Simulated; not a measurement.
# TiSi2: response to strain, part 2 of 2

Aim: deform TiSi2 (zz strain of -3 %) and compute stress, forces and field gradients with LAPW, PAW and all-electron datasets made for the crystal.

DFT PBE; a database cell (COD). «Crystal datasets» are all-electron PAW datasets made for this crystal.

## (5) All-electron PAW on datasets made for the crystal

The input, input.yaml:

```yaml
crystal:
  lattice:
    - [0.0, 4.118, 4.133655]
    - [2.3865, 0.0, 4.133655]
    - [2.3865, 4.118, 0.0]
  atoms:
    - { symbol: Ti, position: [0.75, 0.75, 0.75] }
    - { symbol: Ti, position: [0.5, 0.5, 0.5] }
    - { symbol: Si, position: [0.083, 0.417, 0.083] }
    - { symbol: Si, position: [0.417, 0.083, 0.417] }
    - { symbol: Si, position: [0.167, 0.833, 0.167] }
    - { symbol: Si, position: [0.833, 0.167, 0.833] }
kpoints:
  mp_grid: { grid: [8, 8, 8] }
scf:
  occupations: { method: fermi_dirac, width: 0.08 }
hamiltonian:
  xc: pbe
  pseudopotentials: { kind: all_electron, datasets: crystal }
output:
  forces: true
  stress: true
  eigenvalues: true
  efg: { contact_densities: true }
```

Command:

```
dft run input.yaml --threads 2 --pin off --max-ram 6144MiB --backend cpu --events-out ev --progress --plain --runs-dir out
```

What it wrote:

```text
hamiltonian.pseudopotentials.datasets: crystal makes datasets for this crystal and solves the spheres of its atoms anew in each pass: cutoff 280.0 eV, the density's 1120.0 eV; for an error of 0.50 meV an atom under PBE, 3.0 meV for the cell; an energy difference from a run of another recipe may be off by several times the error for the cell, under r2SCAN by more, where some 0.1 meV an atom stays at smaller errors; Si in spheres of 1.106 Å, 4 of its electrons in bands, 8 on its site; Ti in spheres of 1.376 Å, 4 of its electrons in bands, 8 on its site; only band paths and densities of states list, in semicore columns, the levels of the semicore shells that are solved separately: 2s of Si, 2p of Si, 3s of Ti, 3p of Ti
Engine: dft
Pseudopotentials: kind: all_electron
Pseudopotential: Ti, paw, valence charge 12, recommended cutoff 280 eV (normal), Koelling and Harmon's equation, gaussian nucleus
Pseudopotential: Si, paw, valence charge 12, recommended cutoff 280 eV (normal), Koelling and Harmon's equation, gaussian nucleus
Functional definition: PBE
  parameter kappa = 0.804
  parameter beta = 0.06672455060314922
  exchange = pbe_x(kappa = kappa, mu = beta*pi^2/3)
  correlation = pbe_c(beta = beta)
Crystal: 6 atoms, lattice volume = 81.248 Å³
Basis set: ecut = 280 eV, 863 PW (Γ), exchange–correlation on 64×54×54 points (8 copies of the dense FFT grid, shifted against one another)
Bands: 18, of which v1, the nominal top of the filled ones, is band 12 counted from 1 (11 counted from 0)
Symmetry: 8 space group operations
Space group: Fddd (ITA 70), of the structure as read, at distance tolerance 4.3e-5 Å
k-points: 95 of 512
Non-local potential: Ti, projectors of the file, l = 0: 1, l = 1: 1, l = 2: 2
Non-local potential: Si, projectors of the file, l = 0: 1, l = 1: 1
PAW form: soft (Blöchl's): semilocal exchange-correlation on the pseudo side does not see the compensation charge
PAW one-centre angular grid: Ti, 590 points (default); XC on its mesh's 1951 points in the sphere
PAW one-centre angular grid: Si, 110 points (default); XC on its mesh's 1929 points in the sphere
Initial density: superposition of atomic densities (neutral atoms: chi_scale 0, normalization atom)
Initial wavefunctions: pseudopotential atomic-orbital guess
Functional: x = pbe(κ = 0.804, μ = 0.2195149727645171), c = pbe(β = 0.06672455060314922)
iter 1 solved again at ethr=5.50e-3 eV; its pass at ethr=1.00e-1 eV (dr2=1.32e0 eV) is discarded
SCF iter   1: F=—  HF=-78039.341742 eV  |F-HF|=—  |Δ(HF+E_count)|=         —  Δρ=3.90e-2  dr2=1.23e0  ethr=5.50e-3  ⟨swp⟩=3.6  Hψ=11719  notcnv=0
preconditioner: auto → Kerker (q_TF=auto, 2.227 Å⁻¹)  [metal: Δε(μ)=0.012 eV  Ē_g=6.697 eV  σ=0.080 eV  W_gap=0.04  n_scr=16 (ndim 8)  ℏωp=20.2 eV  f_vac=0.000  D(μ)=1.92/eV (n_scr^D=12)]
SCF iter   2: F=—  HF=-78039.111715 eV  |F-HF|=—  |Δ(HF+E_count)|=   2.30e-1  Δρ=2.22e-2  dr2=4.89e-1  ethr=5.13e-3  ⟨swp⟩=2.0  Hψ=3423  notcnv=0
SCF iter   3: F=—  HF=-78038.955014 eV  |F-HF|=—  |Δ(HF+E_count)|=   1.57e-1  Δρ=8.05e-3  dr2=4.96e-2  ethr=2.04e-3  ⟨swp⟩=3.3  Hψ=3697  notcnv=0  defer=7
iter 4 solved again at ethr=1.76e-5 eV; its pass at ethr=2.06e-4 eV (dr2=4.23e-3 eV) is discarded
SCF iter   4: F=—  HF=-78038.950802 eV  |F-HF|=—  |Δ(HF+E_count)|=   4.21e-3  Δρ=2.49e-3  dr2=4.27e-3  ethr=1.76e-5  ⟨swp⟩=2.3  Hψ=8389  notcnv=0  defer=4
SCF iter   5: F=—  HF=-78038.949141 eV  |F-HF|=—  |Δ(HF+E_count)|=   1.66e-3  Δρ=1.26e-3  dr2=1.26e-3  ethr=1.76e-5  ⟨swp⟩=2.1  Hψ=2924  notcnv=0  defer=3
SCF iter   6: F=—  HF=-78038.948599 eV  |F-HF|=—  |Δ(HF+E_count)|=   5.43e-4  Δρ=3.92e-4  dr2=1.82e-4  ethr=5.25e-6  ⟨swp⟩=2.3  Hψ=3762  notcnv=0  defer=3
SCF iter   7: F=—  HF=-78038.948570 eV  |F-HF|=—  |Δ(HF+E_count)|=   2.82e-5  Δρ=6.14e-5  dr2=3.51e-6  ethr=7.57e-7  ⟨swp⟩=3.3  Hψ=3636  notcnv=0  defer=3
SCF iter   8: F=—  HF=-78038.948571 eV  |F-HF|=—  |Δ(HF+E_count)|=   3.86e-7  Δρ=5.11e-5  dr2=3.21e-6  ethr=1.46e-8  ⟨swp⟩=3.6  Hψ=4008  notcnv=0
SCF iter   9: F=-78038.948570 eV  HF=-78038.948570 eV  |F-HF|=7.62e-8  |Δ(HF+E_count)|=   6.83e-7  Δρ=8.16e-6  dr2=7.56e-8  ethr=1.34e-8  ⟨swp⟩=3.1  Hψ=3212  notcnv=0
SCF 1 converged in 9 iterations: F = -78038.948571 eV  dr2 = 7.56e-8
  Residual-converged pass: ⟨swp⟩=5.5  Hψ=6125  notcnv=0  max |occ|·‖R‖ = 6.6e-6 eV (tolerance 6.7e-6 eV)  dr2=2.73e-8  dr2_onsite=1.62e-8  max |Δocc| = 2.5e-8
SCF converged after 9 iterations
Free energy (F): -78038.948571 eV
Harris-Foulkes:  -78038.948571 eV  (|F-HF|=7.62e-8)
Internal energy: -78038.906197 eV  (E = F + TS)
E sigma→0 (E₀):  -78038.927384 eV
Entropy (-TS):   -0.042374 eV (-7.062 meV/atom)
Past the cutoff: the bands carry plane waves up to 1.75 times it, of which those up to 1.5 times it add -0.000121 eV an atom, each by itself; the spheres take 0.000037 eV an atom off the energy for waves past 1.75 times it
By the cutoff:   a pressure is off by up to 0.006 GPa (1.2 times the spheres' own share and the shells' term, over an atom's volume, and 0.004 GPa: a bound that held against runs at twice the plane waves)
Past the cutoffs: a stress includes 0.0020 GPa for waves and charges beyond them, in addition to the slope of what the spheres take
In the spheres:  the bands' charges fall short by 8.2e-8 e at most (sound up to 1e-3), those of shells solved beside the bands by 2.7e-6 e (sound up to 5e-4)
Fermi energy:    14.478458 eV
--- Per-component energies (eV) ---
  The terms above E_closure are by the made datasets' own strengths, without shells solved beside the bands.
--- Forces (eV/Å), atoms counted from 1 ---
  atom   1  Ti     0.00000000     0.00000000     0.00000000
  atom   2  Ti     0.00000000     0.00000000     0.00000000
  atom   3  Si     0.00000000     0.16982419     0.00000000
  atom   4  Si     0.00000000    -0.16982419     0.00000000
  atom   5  Si     0.00000000    -0.16982419     0.00000000
  atom   6  Si     0.00000000     0.16982419     0.00000000
  max |Σ_I F_I| component: 2.78e-17 eV/Å
--- Stress (GPa, compression-positive) ---
        5.746943       0.000000       0.000000
        0.000000       2.699164       0.000000
        0.000000       0.000000      16.861172
  P = ⅓ Tr σ = 8.4358 GPa (84.358 kbar)
  It holds what live shells' own plane waves past their cutoff add
--- PAW observables at the nuclei: V_zz in 10²¹ V/m², potentials from the cell's mean, atoms counted from 1 ---
  atom   1  Ti V_zz =    -2.319009   η = 0.7123   by run symmetry: allowed
            electrostatic potential = -2532.472948 V   contact ρ = 56829.980088 e/Å³
  atom   2  Ti V_zz =    -2.319009   η = 0.7123   by run symmetry: allowed
            electrostatic potential = -2532.472948 V   contact ρ = 56829.980088 e/Å³
  atom   3  Si V_zz =    -3.956658   η = 0.1235   by run symmetry: allowed
            electrostatic potential = -1365.111114 V   contact ρ = 12821.618621 e/Å³
  atom   4  Si V_zz =    -3.956658   η = 0.1235   by run symmetry: allowed
            electrostatic potential = -1365.111114 V   contact ρ = 12821.618621 e/Å³
  atom   5  Si V_zz =    -3.956658   η = 0.1235   by run symmetry: allowed
            electrostatic potential = -1365.111114 V   contact ρ = 12821.618621 e/Å³
  atom   6  Si V_zz =    -3.956658   η = 0.1235   by run symmetry: allowed
            electrostatic potential = -1365.111114 V   contact ρ = 12821.618621 e/Å³
--- Band table (eV; the first three rows and the last of 95) ---
  k-point 0: bands = ["1.7219", "7.7625", "8.5832", "9.0705", "9.5949", "10.5968", "10.5980", "12.0911", "12.3038", "12.3807", "12.6407", "12.8677", "13.5278", "16.6716", "17.6633", "17.9413"]
  k-point 1: bands = ["1.8903", "7.5158", "7.9912", "8.8826", "9.8681", "10.6716", "10.9862", "11.8008", "12.2380", "12.3876", "12.9467", "13.2599", "13.5083", "16.4955", "17.5865", "17.6720"]
  k-point 2: bands = ["2.3798", "6.8564", "7.0684", "8.8405", "9.6840", "10.4935", "11.4256", "11.7344", "12.6574", "13.0025", "13.2241", "13.3831", "14.1389", "16.0261", "17.2550", "17.3853"]
  k-point 94: bands = ["3.7804", "3.7804", "9.3876", "9.3876", "9.4148", "9.4148", "11.5130", "11.5130", "12.7718", "12.7718", "13.4076", "13.4076", "15.5844", "15.5844", "17.8007", "17.8007"]
```

Run time: 15 s. Hardware: 2 threads of Intel Xeon Platinum 8488C (Sapphire Rapids), shared host; peak memory 0.99 GiB.

In short: pressure 8.44 GPa; no gap; largest force 0.170 eV/Å; Vzz Ti1 -2.32 (η = 0.71), Si3 -3.96 (η = 0.12) (10²¹ V/m²).

## (6) Side by side

Stress (GPa, compression positive):

| method | xx | yy | zz | yz | xz | xy |
| --- | --- | --- | --- | --- | --- | --- |
| LAPW | 5.75 | 2.70 | 16.86 | 0.00 | 0.00 | 0.00 |
| PAW | 5.75 | 2.72 | 16.87 | 0.00 | 0.00 | 0.00 |
| crystal datasets | 5.75 | 2.70 | 16.86 | 0.00 | 0.00 | 0.00 |

Forces (eV/Å):

| atom | LAPW x | LAPW y | LAPW z | PAW x | PAW y | PAW z | crystal datasets x | crystal datasets y | crystal datasets z |
| --- | --- | --- | --- | --- | --- | --- | --- | --- | --- |
| Ti1 | 0.000 | 0.000 | 0.000 | 0.000 | 0.000 | 0.000 | 0.000 | 0.000 | 0.000 |
| Ti2 | 0.000 | 0.000 | 0.000 | 0.000 | 0.000 | 0.000 | 0.000 | 0.000 | 0.000 |
| Si3 | 0.000 | 0.170 | 0.000 | 0.000 | 0.170 | 0.000 | 0.000 | 0.170 | 0.000 |
| Si4 | 0.000 | -0.170 | 0.000 | 0.000 | -0.170 | 0.000 | 0.000 | -0.170 | 0.000 |
| Si5 | 0.000 | -0.170 | 0.000 | 0.000 | -0.170 | 0.000 | 0.000 | -0.170 | 0.000 |
| Si6 | 0.000 | 0.170 | 0.000 | 0.000 | 0.170 | 0.000 | 0.000 | 0.170 | 0.000 |

| method | pressure (GPa) | largest force (eV/Å) | Vzz Ti1 (10²¹ V/m²) | Vzz Si3 (10²¹ V/m²) | SCF cycles, all passes |
| --- | --- | --- | --- | --- | --- |
| LAPW | 8.44 | 0.170 | – | – | 9 |
| PAW | 8.45 | 0.170 | -2.37 | -3.97 | 6 |
| crystal datasets | 8.44 | 0.170 | -2.32 | -3.96 | 9 |

## (7) Outcome

This closing draws on all 2 parts.

| quantity | value |
| --- | --- |
| pressure | LAPW 8.44, PAW 8.45, crystal datasets 8.44 GPa |
| largest shear or deviatoric stress (LAPW) | 8.42 GPa |

The largest part of the stress beyond the pressure is 8.42 GPa in size, in the zz component; the atoms are carried along and not relaxed. No run of the undeformed cell stands beside it, so the pressure holds what the given cell had before the change. PAW: stress within 0.02 GPa of LAPW, forces within 1 meV/Å. Crystal datasets: stress within 0.01 GPa of LAPW, forces within 1 meV/Å.
